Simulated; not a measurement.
# K3ScBr6: energy landscapes, part 2 of 4

This session takes K3ScBr6 and sets out to relax the cell, compute the harmonic modes and push the atoms along a low mode and relax.

DFT PBEsol, scalar-relativistic, plane waves, PAW. The steps go on from the part before.

## 3. Relaxing cell and atoms

input.yaml

```yaml
crystal:
  lattice:
    - [0.0, 5.69842391, 5.69842391]
    - [5.69842391, 0.0, 5.69842391]
    - [5.69842391, 5.69842391, 0.0]
  atoms:
    - { symbol: K, position: [0.75, 0.75, 0.75] }
    - { symbol: K, position: [0.25, 0.25, 0.25] }
    - { symbol: K, position: [0.5, 0.5, 0.5] }
    - { symbol: Sc, position: [0.0, 0.0, 0.0] }
    - { symbol: Br, position: [0.76852216, 0.23147784, 0.23147784] }
    - { symbol: Br, position: [0.23147784, 0.23147784, 0.76852216] }
    - { symbol: Br, position: [0.23147784, 0.76852216, 0.76852216] }
    - { symbol: Br, position: [0.23147784, 0.76852216, 0.23147784] }
    - { symbol: Br, position: [0.76852216, 0.23147784, 0.76852216] }
    - { symbol: Br, position: [0.76852216, 0.76852216, 0.23147784] }
basis:
  ecutwfc: 420
kpoints:
  mp_grid: { grid: [4, 4, 4] }
hamiltonian:
  xc: pbesol
scf:
  occupations: { method: gaussian, width: 0.02 }
output:
  forces: true
  stress: true
  eigenvalues: true
  write_density: true
  write_potential: true
  elf: true
  volumetric_format: npy
relax:
  adjacent_minimum: "off"
  f_tol: 0.005
  max_steps: 80
  cell: { stress_tol: 0.05 }
```

On the command line:

```sh
$ dft run input.yaml --threads 2 --pin off --max-ram 5120MiB --backend cpu --events-out ev --progress --plain --runs-dir out
```

What it wrote:

```text
Warning: RAYON_NUM_THREADS=2 ignored (pool sized by the plan → 2); use --threads N
Engine: dft, aarch64-unknown-linux-gnu
Pseudopotentials: kind: paw
Pseudopotential: K, paw, valence charge 9, recommended cutoff 420 eV (normal), K.paw
Pseudopotential: Sc, paw, valence charge 11, recommended cutoff 420 eV (normal), Sc.paw
Pseudopotential: Br, paw, valence charge 7, recommended cutoff 420 eV (normal), Br.paw
Functional definition: PBEsol
  exchange = pbesol_x
  correlation = pbesol_c
Crystal: 10 atoms, lattice volume = 370.079 Å³
Basis set: ecut = 420 eV, 7239 PW (Γ), exchange–correlation on 108×108×108 points (8 copies of the dense FFT grid, shifted against one another)
Bands: 50, of which v1, the nominal top of the filled ones, is band 40 counted from 1 (39 counted from 0)
Symmetry: 48 space group operations
Space group: Fm-3m (ITA 225), of the structure as read, at distance tolerance 7.2e-5 Å
k-points: 8 of 64
Non-local potential: K, projectors of the file, l = 0: 3, l = 1: 2, l = 2: 2
Non-local potential: Sc, projectors of the file, l = 0: 3, l = 1: 2, l = 2: 3, l = 3: 1
Non-local potential: Br, projectors of the file, l = 0: 2, l = 1: 2, l = 2: 2
PAW form: soft (Blöchl's): semilocal exchange-correlation on the pseudo side does not see the compensation charge
PAW frozen core: K, regenerated for the run's functional, and the local potential with it (the file was generated under x = pbe(κ = 0.804, μ = 0.2195149727645171), c = pbe(β = 0.06672455060314922))
PAW frozen core: Sc, regenerated for the run's functional, and the local potential with it (the file was generated under x = pbe(κ = 0.804, μ = 0.2195149727645171), c = pbe(β = 0.06672455060314922))
PAW frozen core: Br, regenerated for the run's functional, and the local potential with it (the file was generated under x = pbe(κ = 0.804, μ = 0.2195149727645171), c = pbe(β = 0.06672455060314922))
PAW one-centre angular grid: K, 110 points (default); XC on 64 Gauss nodes
PAW one-centre angular grid: Sc, 590 points (default); XC on 64 Gauss nodes
PAW one-centre angular grid: Br, 110 points (default); XC on 64 Gauss nodes
Initial density: superposition of atomic densities (neutral atoms: chi_scale 0, normalization atom), corrected by the library's trained network
Initial wavefunctions: pseudopotential atomic-orbital guess
Functional: x = pbesol(κ = 0.804, μ = 0.12345679012345678), c = pbesol(β = 0.046)
SCF iter   1: F=—  HF=-23095.160412 eV  |F-HF|=—  |Δ(HF+E_count)|=         —  Δρ=1.80e-3  dr2=1.24e-2  ethr=1.77e-3  ⟨swp⟩=9.4  Hψ=1970  notcnv=0  defer=1
preconditioner: auto → Resta (q_TF=auto, 2.114 Å⁻¹)  ε∞=2.9  [insulator: Δε(μ)=3.188 eV  Ē_g=11.324 eV  σ=0.020 eV  W_gap=1.00  n_scr=58 (ndim 8)  ℏωp=15.7 eV  f_vac=0.096  D(μ)=0.00/eV (n_scr^D=0)  ε∞_Penn≈2.9]
SCF iter   2: F=—  HF=-23095.159087 eV  |F-HF|=—  |Δ(HF+E_count)|=   1.32e-3  Δρ=9.00e-4  dr2=2.72e-3  ethr=1.55e-5  ⟨swp⟩=2.8  Hψ=696  notcnv=0  defer=30
SCF iter   3: F=—  HF=-23095.159104 eV  |F-HF|=—  |Δ(HF+E_count)|=   1.72e-5  Δρ=1.65e-4  dr2=9.57e-5  ethr=3.40e-6  ⟨swp⟩=2.0  Hψ=710  notcnv=0  defer=30
SCF iter   4: F=—  HF=-23095.159060 eV  |F-HF|=—  |Δ(HF+E_count)|=   4.42e-5  Δρ=4.47e-5  dr2=1.42e-5  ethr=1.20e-7  ⟨swp⟩=2.8  Hψ=709  notcnv=0  defer=30
SCF iter   5: F=—  HF=-23095.159066 eV  |F-HF|=—  |Δ(HF+E_count)|=   5.41e-6  Δρ=2.49e-5  dr2=5.10e-6  ethr=1.78e-8  ⟨swp⟩=2.0  Hψ=668  notcnv=0  defer=30
SCF iter   6: F=—  HF=-23095.159066 eV  |F-HF|=—  |Δ(HF+E_count)|=   6.13e-8  Δρ=7.06e-6  dr2=2.65e-7  ethr=6.38e-9  ⟨swp⟩=2.1  Hψ=451  notcnv=0  defer=30
SCF iter   7: F=-23095.159066 eV  HF=-23095.159066 eV  |F-HF|=6.09e-9  |Δ(HF+E_count)|=   2.43e-7  Δρ=1.41e-6  dr2=1.38e-8  ethr=1.25e-10  ⟨swp⟩=18.5  Hψ=3306  notcnv=0
SCF 1 converged in 7 iterations: F = -23095.159066 eV  dr2 = 1.38e-8
relax step   1: F+E_penalty+E_count = -23095.15906589 eV  Δ(F+E_penalty+E_count) = +0.000e0 eV  max|allowed force component| = 1.469e-1 eV/Å  Δτ_max = 0.0000 Å  P = -0.597 GPa  Ω = 370.079 Å³  (7 SCF iters, dr2 threshold 1.00e-7 eV, accepted)
Crystal: 10 atoms, lattice volume = 365.028 Å³
Basis set: ecut = 420 eV, 7119 PW (Γ), exchange–correlation on 108×108×108 points (8 copies of the dense FFT grid, shifted against one another)
Initial density: handed on by an earlier stage of this run
Initial wavefunctions: those handed on with the density
iter 1 solved again at ethr=1.00e-5 eV; its pass at ethr=3.10e-3 eV (dr2=8.03e-3 eV) is discarded
SCF iter   1: F=—  HF=-23095.177377 eV  |F-HF|=—  |Δ(HF+E_count)|=         —  Δρ=9.37e-4  dr2=8.51e-3  ethr=1.00e-5  ⟨swp⟩=3.5  Hψ=1906  notcnv=0
preconditioner: auto → Resta (q_TF=auto, 2.118 Å⁻¹)  ε∞=2.9  [insulator: Δε(μ)=3.204 eV  Ē_g=11.396 eV  σ=0.020 eV  W_gap=1.00  n_scr=58 (ndim 8)  ℏωp=15.8 eV  f_vac=0.083  D(μ)=0.00/eV (n_scr^D=0)  ε∞_Penn≈2.9]
SCF iter   2: F=—  HF=-23095.175534 eV  |F-HF|=—  |Δ(HF+E_count)|=   1.84e-3  Δρ=3.92e-4  dr2=9.84e-4  ethr=1.00e-5  ⟨swp⟩=3.0  Hψ=1114  notcnv=0
SCF iter   3: F=—  HF=-23095.175200 eV  |F-HF|=—  |Δ(HF+E_count)|=   3.34e-4  Δρ=1.69e-4  dr2=2.00e-4  ethr=1.23e-6  ⟨swp⟩=2.0  Hψ=731  notcnv=0
SCF iter   4: F=—  HF=-23095.175131 eV  |F-HF|=—  |Δ(HF+E_count)|=   6.88e-5  Δρ=3.28e-5  dr2=9.99e-6  ethr=2.50e-7  ⟨swp⟩=3.0  Hψ=759  notcnv=0
SCF iter   5: F=-23095.175132 eV  HF=-23095.175132 eV  |F-HF|=4.50e-7  |Δ(HF+E_count)|=   3.45e-7  Δρ=8.48e-6  dr2=4.39e-7  ethr=1.25e-9  ⟨swp⟩=11.9  Hψ=3597  notcnv=0
SCF 2 converged in 5 iterations: F = -23095.175132 eV  dr2 = 4.39e-7
relax step   2: F+E_penalty+E_count = -23095.17513200 eV  Δ(F+E_penalty+E_count) = -1.607e-2 eV  max|allowed force component| = 5.498e-2 eV/Å  Δτ_max = 0.0142 Å  P = -0.139 GPa  Ω = 365.028 Å³  energy of the carried Pulay correction = +2.825e-4 eV  (5 SCF iters, dr2 threshold 1.00e-6 eV, accepted)
Crystal: 10 atoms, lattice volume = 357.846 Å³
Basis set: ecut = 420 eV, 6879 PW (Γ), exchange–correlation on 108×108×108 points (8 copies of the dense FFT grid, shifted against one another)
iter 1 solved again at ethr=2.51e-6 eV; its pass at ethr=3.10e-3 eV (dr2=2.01e-3 eV) is discarded
SCF iter   1: F=—  HF=-23095.179977 eV  |F-HF|=—  |Δ(HF+E_count)|=         —  Δρ=6.06e-4  dr2=2.34e-3  ethr=2.51e-6  ⟨swp⟩=3.4  Hψ=2202  notcnv=0
preconditioner: auto → Resta (q_TF=auto, 2.125 Å⁻¹)  ε∞=2.9  [insulator: Δε(μ)=3.242 eV  Ē_g=11.443 eV  σ=0.020 eV  W_gap=1.00  n_scr=58 (ndim 8)  ℏωp=15.9 eV  f_vac=0.075  D(μ)=0.00/eV (n_scr^D=0)  ε∞_Penn≈2.9]
SCF iter   2: F=—  HF=-23095.179236 eV  |F-HF|=—  |Δ(HF+E_count)|=   7.40e-4  Δρ=3.02e-4  dr2=6.12e-4  ethr=2.51e-6  ⟨swp⟩=2.0  Hψ=611  notcnv=0
SCF iter   3: F=—  HF=-23095.179028 eV  |F-HF|=—  |Δ(HF+E_count)|=   2.08e-4  Δρ=1.52e-4  dr2=1.66e-4  ethr=7.65e-7  ⟨swp⟩=2.0  Hψ=611  notcnv=0
SCF iter   4: F=—  HF=-23095.178879 eV  |F-HF|=—  |Δ(HF+E_count)|=   1.49e-4  Δρ=4.46e-5  dr2=1.20e-5  ethr=2.07e-7  ⟨swp⟩=3.0  Hψ=786  notcnv=0
SCF iter   5: F=—  HF=-23095.178881 eV  |F-HF|=—  |Δ(HF+E_count)|=   2.01e-6  Δρ=1.10e-5  dr2=5.50e-7  ethr=1.50e-8  ⟨swp⟩=2.0  Hψ=558  notcnv=0
SCF iter   6: F=-23095.178882 eV  HF=-23095.178882 eV  |F-HF|=3.69e-8  |Δ(HF+E_count)|=   6.54e-7  Δρ=1.90e-6  dr2=1.67e-8  ethr=2.36e-10  ⟨swp⟩=13.1  Hψ=3110  notcnv=0
SCF 3 converged in 6 iterations: F = -23095.178882 eV  dr2 = 1.67e-8
relax step   3: F+E_penalty+E_count = -23095.17888208 eV  Δ(F+E_penalty+E_count) = -3.750e-3 eV  max|allowed force component| = 2.376e-2 eV/Å  Δτ_max = 0.0175 Å  P = +0.072 GPa  Ω = 357.846 Å³  energy of the carried Pulay correction = +6.909e-4 eV  (6 SCF iters, dr2 threshold 1.89e-7 eV, accepted)
Crystal: 10 atoms, lattice volume = 360.181 Å³
iter 1 solved again at ethr=3.24e-7 eV; its pass at ethr=3.10e-3 eV (dr2=2.60e-4 eV) is discarded
SCF iter   1: F=—  HF=-23095.179832 eV  |F-HF|=—  |Δ(HF+E_count)|=         —  Δρ=1.99e-4  dr2=2.58e-4  ethr=3.24e-7  ⟨swp⟩=3.1  Hψ=2166  notcnv=0
preconditioner: auto → Resta (q_TF=auto, 2.123 Å⁻¹)  ε∞=2.9  [insulator: Δε(μ)=3.279 eV  Ē_g=11.439 eV  σ=0.020 eV  W_gap=1.00  n_scr=58 (ndim 8)  ℏωp=15.9 eV  f_vac=0.079  D(μ)=0.00/eV (n_scr^D=0)  ε∞_Penn≈2.9]
SCF iter   2: F=—  HF=-23095.179761 eV  |F-HF|=—  |Δ(HF+E_count)|=   7.05e-5  Δρ=9.87e-5  dr2=6.62e-5  ethr=3.23e-7  ⟨swp⟩=3.0  Hψ=717  notcnv=0
SCF iter   3: F=—  HF=-23095.179727 eV  |F-HF|=—  |Δ(HF+E_count)|=   3.43e-5  Δρ=4.92e-5  dr2=1.70e-5  ethr=8.27e-8  ⟨swp⟩=2.6  Hψ=673  notcnv=0
SCF iter   4: F=—  HF=-23095.179620 eV  |F-HF|=—  |Δ(HF+E_count)|=   1.07e-4  Δρ=1.38e-5  dr2=1.16e-6  ethr=2.12e-8  ⟨swp⟩=3.0  Hψ=794  notcnv=0
SCF iter   5: F=—  HF=-23095.179620 eV  |F-HF|=—  |Δ(HF+E_count)|=   1.62e-7  Δρ=3.05e-6  dr2=4.60e-8  ethr=1.45e-9  ⟨swp⟩=2.0  Hψ=552  notcnv=0
SCF iter   6: F=-23095.179620 eV  HF=-23095.179620 eV  |F-HF|=3.28e-9  |Δ(HF+E_count)|=   5.66e-8  Δρ=4.98e-7  dr2=1.27e-9  ethr=4.41e-11  ⟨swp⟩=10.5  Hψ=2664  notcnv=0
SCF 4 converged in 6 iterations: F = -23095.179620 eV  dr2 = 1.27e-9
relax step   4: F+E_penalty+E_count = -23095.17961990 eV  Δ(F+E_penalty+E_count) = -7.378e-4 eV  max|allowed force component| = 6.328e-4 eV/Å  Δτ_max = 0.0055 Å  P = -0.004 GPa  Ω = 360.181 Å³  energy of the carried Pulay correction = +5.572e-4 eV  (6 SCF iters, dr2 threshold 3.53e-8 eV, accepted)
Initial wavefunctions: pseudopotential atomic-orbital guess (no wavefunctions were taken with the density)
iter 1 solved again at ethr=1.86e-7 eV; its pass at ethr=3.10e-3 eV (dr2=1.49e-4 eV) is discarded
SCF iter   1: F=—  HF=-23095.179127 eV  |F-HF|=—  |Δ(HF+E_count)|=         —  Δρ=1.58e-5  dr2=1.27e-7  ethr=1.86e-7  ⟨swp⟩=5.0  Hψ=3293  notcnv=0
preconditioner: auto → Resta (q_TF=auto, 2.123 Å⁻¹)  ε∞=2.9  [insulator: Δε(μ)=3.270 eV  Ē_g=11.438 eV  σ=0.020 eV  W_gap=1.00  n_scr=58 (ndim 8)  ℏωp=15.9 eV  f_vac=0.079  D(μ)=0.00/eV (n_scr^D=0)  ε∞_Penn≈2.9]
SCF iter   2: F=—  HF=-23095.179030 eV  |F-HF|=—  |Δ(HF+E_count)|=   9.71e-5  Δρ=8.38e-6  dr2=3.63e-8  ethr=1.59e-10  ⟨swp⟩=2.6  Hψ=813  notcnv=0
SCF iter   3: F=—  HF=-23095.179030 eV  |F-HF|=—  |Δ(HF+E_count)|=   1.39e-7  Δρ=5.70e-7  dr2=2.26e-9  ethr=4.54e-11  ⟨swp⟩=2.0  Hψ=664  notcnv=0
SCF iter   4: F=—  HF=-23095.179030 eV  |F-HF|=—  |Δ(HF+E_count)|=  2.47e-10  Δρ=2.15e-7  dr2=1.73e-10  ethr=2.83e-12  ⟨swp⟩=2.0  Hψ=635  notcnv=0
SCF iter   5: F=-23095.179030 eV  HF=-23095.179030 eV  |F-HF|=2.91e-11  |Δ(HF+E_count)|=  4.00e-11  Δρ=7.15e-8  dr2=1.59e-11  ethr=1.00e-12  ⟨swp⟩=10.0  Hψ=2116  notcnv=0
SCF 5 converged in 5 iterations: F = -23095.179030 eV  dr2 = 1.59e-11
relax step   5: F+E_penalty+E_count = -23095.17903042 eV  Δ(F+E_penalty+E_count) = +5.895e-4 eV  max|allowed force component| = 6.886e-4 eV/Å  Δτ_max = 0.0000 Å  P = -0.002 GPa  Ω = 360.181 Å³  stress off target by 2.48e-3 GPa  SCF on the basis re-selected at this cell (its energy is not comparable with the rows above)  (5 SCF iters)
basis re-selected at this cell: Δ(F+E_penalty+E_count) = +5.895e-4 eV, ΔP = +0.001 GPa vs the last step (what re-selecting the basis moved, of the pressure what is left beyond the Pulay correction that the steps carried, after the strain that the cell walked since its last selection, with what the two solves' SCF thresholds leave and, on support functions, any second-order correction that the steps lacked; it is no measure of the basis error at this ecutwfc). This SCF's stress stands 2.48e-3 GPa from its target on what of the cell is left free (relax.cell.stress_tol is 5.00e-2 GPa) and its largest allowed force component is 6.89e-4 eV/Å (relax.f_tol is 5.00e-3 eV/Å): within both
SCF converged after 5 iterations
Free energy (F): -23095.179030 eV
Harris-Foulkes:  -23095.179030 eV  (|F-HF|=2.91e-11)
Internal energy: -23095.179030 eV  (E = F + TS)
E sigma→0 (E₀):  -23095.179030 eV
Fermi energy:    3.163191 eV
--- Per-component energies (eV) ---
  E_band       = -728.852398
  E_kinetic    = 1825.327770
  E_local      = -4789.561873  (includes V_loc(G=0)·N_el)
  E_nonlocal   = 544.795130
  E_hartree    = 1604.278457
  E_xc         = -2076.152705
  E_vxc        = -1246.405979  (∫ρ·V_xc dr)
  E_paw        = -16432.819641  (= ΣΔE_a)
  E_vpaw       = -271.564466  (= ΣTr[D̂ρ^β])
  E_aug_tail   = 0.000002  (compensation charges beyond the density's cutoff)
  E_ewald      = -3772.052472
  E_core_change = 1.006302  (= ΣΔE_core)
  E_smearing   = -0.000000  (= −TS)
  E_closure    = 0.000000  (closes the sum)
  Σ components = -23095.179030   (vs F -23095.179030, Δ=0.00e0)
--- Forces (eV/Å), atoms counted from 1 ---
  atom   1  K      0.00000000    -0.00000000    -0.00000000
  atom   2  K     -0.00000000    -0.00000000     0.00000000
  atom   3  K      0.00000000    -0.00000000    -0.00000000
  atom   4  Sc     0.00000000     0.00000000    -0.00000000
  atom   5  Br     0.00068863     0.00000000     0.00000000
  atom   6  Br     0.00000000     0.00000000     0.00068863
  atom   7  Br    -0.00068863    -0.00000000    -0.00000000
  atom   8  Br    -0.00000000     0.00068863     0.00000000
  atom   9  Br    -0.00000000    -0.00068863    -0.00000000
  atom  10  Br    -0.00000000    -0.00000000    -0.00068863
  max |Σ_I F_I| component: 9.97e-18 eV/Å
--- Stress (GPa, compression-positive) ---
       -0.002484      -0.000000      -0.000000
       -0.000000      -0.002484      -0.000000
       -0.000000      -0.000000      -0.002484
  P = ⅓ Tr σ = -0.0025 GPa (-0.025 kbar)
--- Band table (eV; the first three rows and the last of 8) ---
  k-point 0: bands = ["-46.8692", "-27.4717", "-27.4715", "-26.2746", "-25.5816", "-25.5816", "-25.5816", "-11.7868", "-11.4928", "-11.4928", "-11.4928", "-11.3355", "-11.3355", "-10.9913", "-10.9913", "-10.9913", "-10.9874", "-10.9874", "-10.9874", "-9.8079", "-9.8079", "-9.8079", "-1.5966", "-0.5280", "-0.5280", "-0.5280", "-0.4604", "-0.4604", "-0.4604", "-0.1758", "-0.1758", "0.8685", "0.8685", "0.8685", "1.2030", "1.2030", "1.2030", "1.5281", "1.5281", "1.5281", "4.8079", "4.8079", "4.8079", "5.3617", "6.4170", "6.4170", "6.6532", "7.6600", "7.6600", "7.9914"]
  k-point 1: bands = ["-46.8692", "-27.4717", "-27.4715", "-26.2746", "-25.5816", "-25.5816", "-25.5816", "-11.8033", "-11.4814", "-11.4814", "-11.4791", "-11.3549", "-11.3549", "-10.9882", "-10.9882", "-10.9841", "-10.9841", "-10.9822", "-10.9807", "-9.8252", "-9.8054", "-9.8054", "-1.4256", "-0.5623", "-0.4741", "-0.4328", "-0.4328", "-0.3947", "-0.3947", "-0.1540", "-0.1540", "0.7099", "0.7099", "0.8243", "0.9330", "1.1307", "1.1307", "1.3907", "1.3907", "1.4455", "4.8514", "4.9084", "4.9084", "5.8723", "6.4463", "6.4463", "6.9579", "7.8570", "7.9410", "7.9410"]
  k-point 2: bands = ["-46.8692", "-27.4716", "-27.4716", "-26.2746", "-25.5816", "-25.5816", "-25.5816", "-11.8184", "-11.4668", "-11.4655", "-11.4655", "-11.3783", "-11.3783", "-10.9847", "-10.9847", "-10.9816", "-10.9816", "-10.9767", "-10.9703", "-9.8426", "-9.8029", "-9.8029", "-1.1864", "-0.7133", "-0.3589", "-0.3287", "-0.3287", "-0.3061", "-0.3061", "-0.1096", "-0.1096", "0.3963", "0.4906", "0.4906", "1.0285", "1.0935", "1.0935", "1.2355", "1.2355", "1.3322", "4.8805", "4.9983", "4.9983", "6.4876", "6.4876", "6.8167", "6.9207", "7.8830", "8.4519", "8.4519"]
  k-point 7: bands = ["-46.8692", "-27.4716", "-27.4716", "-26.2746", "-25.5816", "-25.5816", "-25.5816", "-11.7679", "-11.5069", "-11.5069", "-11.4547", "-11.4113", "-11.3536", "-10.9864", "-10.9863", "-10.9798", "-10.9798", "-10.9716", "-10.9617", "-9.8158", "-9.8064", "-9.8064", "-1.1957", "-0.6445", "-0.4100", "-0.4100", "-0.2722", "-0.2271", "-0.2271", "-0.1819", "-0.0812", "0.5901", "0.5901", "0.7104", "0.8617", "0.8617", "0.8831", "0.9362", "1.2900", "1.2900", "4.9740", "4.9740", "5.1408", "6.0583", "6.4558", "7.5051", "7.5051", "7.7712", "7.9526", "8.7594"]
--- Relaxed structure (4 steps of the walk, 4 accepted, 1 SCFs on fresh bases) ---
  F+E_penalty+E_count = -23095.17903042 eV   max|allowed force component| = 6.886e-4 eV/Å   (the final SCF, on the basis selected at the relaxed cell)
  cell:  # Å, volume = 360.1808 Å³
    - [6.178138589885903e-34, 5.647161457043439, 5.64716145704344]
    - [5.64716145704344, 4.58583482960603e-34, 5.64716145704344]
    - [5.64716145704344, 5.647161457043439, -7.006136545231437e-35]
  atoms:
    - { symbol: K, position: [0.75, 0.75, 0.75] }
    - { symbol: K, position: [0.24999999999999997, 0.25, 0.25] }
    - { symbol: K, position: [0.49999999999999994, 0.5, 0.5] }
    - { symbol: Sc, position: [-4.87074602626903e-19, -9.132648799254407e-20, 2.739794639776334e-19] }
    - { symbol: Br, position: [0.768715755436314, 0.2312842445636859, 0.23128424456368585] }
    - { symbol: Br, position: [0.2312842445636858, 0.2312842445636859, 0.768715755436314] }
    - { symbol: Br, position: [0.23128424456368574, 0.7687157554363142, 0.768715755436314] }
    - { symbol: Br, position: [0.2312842445636858, 0.7687157554363141, 0.23128424456368585] }
    - { symbol: Br, position: [0.7687157554363141, 0.2312842445636858, 0.768715755436314] }
    - { symbol: Br, position: [0.768715755436314, 0.7687157554363142, 0.23128424456368568] }
```

It took 30 s on 2 threads of Arm Neoverse V2, shared host; peak memory 0.67 GiB.

Relaxation path:

```csv
step,E - E(step 1) (eV/cell),largest force component (eV/Å),pressure (GPa),volume (Å³)
1,0.0000,0.1469,-0.60,370.08
2,-0.0161,0.0550,-0.14,365.03
3,-0.0198,0.0238,0.07,357.85
4,-0.0206,0.0006,0.00,360.18
5,-0.0200,0.0007,0.00,360.18
```

Step 1 is the start. Step 5 repeats the geometry before it on a plane-wave basis chosen anew for that cell, so its energy need not be comparable with the rows above.

Lengths and angles in the start's conventional setting:

|  | before | after | change |
| --- | --- | --- | --- |
| a (Å) | 11.397 | 11.294 | -0.9 % |
| b (Å) | 11.397 | 11.294 | -0.9 % |
| c (Å) | 11.397 | 11.294 | -0.9 % |
| volume (Å³/atom) | 37.01 | 36.02 | -2.7 % |
| shortest distance (Å) | 2.638 | 2.612 | -1.0 % |
| space group (0.01 Å) | Fm-3m | Fm-3m | same |

Forces and stress were held to the start's 48 operations: a distortion of lower symmetry was not tested.

The maps below are laid out on this run's own conventional cell (a, b, c = 11.294, 11.294, 11.294 Å).

Density in a lattice plane of the grid's cell (edges 11.29 and 11.29 Å, at 0.000 of the third edge), which holds K and Sc and Br.

Ten even steps from ' ' (0.01 e/Å³) to '@' (7.32 e/Å³):
```
++::    ........      ::--::      ........    ::
                                                
..                                              
  ..                  ......                  ..
  ..                  ..  ..                  ..
....                  ..  ..                  ..
                        ..                      
                                                
--::      ........    ::++::    ........      ::
++==      ..    ..    **@@**    ..    ..      ==
--::      ........    ::++::    ........      ::
                                                
                        ..                      
....                  ..  ..                  ..
  ..                  ..  ..                  ..
  ..                  ......                  ..
..                                              
                                                
++::    ........      ::--::      ........    ::
@@**    ..    ..      ==++==      ..    ..    **
```
Columns run along the first of these edges and rows up along the second, over one cell in 24 and 20 even steps from the bottom left corner. Atoms in the plane (fractional): K at (0.00, 0.50), K at (0.50, 1.00), Sc at (0.00, 0.00), Sc at (0.50, 0.50), Br at (0.23, 1.00), Br at (0.73, 0.50), Br at (0.00, 0.23), Br at (0.50, 0.73), Br at (0.27, 0.50), Br at (0.77, 0.00), Br at (0.00, 0.77), Br at (0.50, 0.27).

ELF in the same plane.

Values, 12 rows by 12 columns:
```
0.31 0.06 0.75 0.88 0.55 0.12 0.67 0.12 0.55 0.88 0.75 0.06
0.79 0.75 0.05 0.24 0.02 0.55 0.75 0.55 0.02 0.24 0.05 0.75
0.00 0.88 0.24 0.00 0.24 0.88 0.00 0.88 0.24 0.00 0.24 0.88
0.75 0.55 0.02 0.24 0.05 0.75 0.79 0.75 0.05 0.24 0.02 0.55
0.67 0.12 0.55 0.88 0.75 0.06 0.31 0.06 0.75 0.88 0.55 0.12
0.51 0.67 0.75 0.00 0.79 0.31 0.00 0.31 0.79 0.00 0.75 0.67
0.67 0.12 0.55 0.88 0.75 0.06 0.31 0.06 0.75 0.88 0.55 0.12
0.75 0.55 0.02 0.24 0.05 0.75 0.79 0.75 0.05 0.24 0.02 0.55
0.00 0.88 0.24 0.00 0.24 0.88 0.00 0.88 0.24 0.00 0.24 0.88
0.79 0.75 0.05 0.24 0.02 0.55 0.75 0.55 0.02 0.24 0.05 0.75
0.31 0.06 0.75 0.88 0.55 0.12 0.67 0.12 0.55 0.88 0.75 0.06
0.00 0.31 0.79 0.00 0.75 0.67 0.51 0.67 0.75 0.00 0.79 0.31
```
Columns run along the first of these edges and rows up along the second, over one cell in 12 and 12 even steps from the bottom left corner. Atoms in the plane (fractional): K at (0.00, 0.50), K at (0.50, 1.00), Sc at (0.00, 0.00), Sc at (0.50, 0.50), Br at (0.23, 1.00), Br at (0.73, 0.50), Br at (0.00, 0.23), Br at (0.50, 0.73), Br at (0.27, 0.50), Br at (0.77, 0.00), Br at (0.00, 0.77), Br at (0.50, 0.27).

Both are smooth fields of the valence electrons: close to the nuclei they are not physical.

Maxima of ELF outside the ion cores: 0.89 in the shell around Br, 0.8 Å from Br.

[end of part 2 of 4]
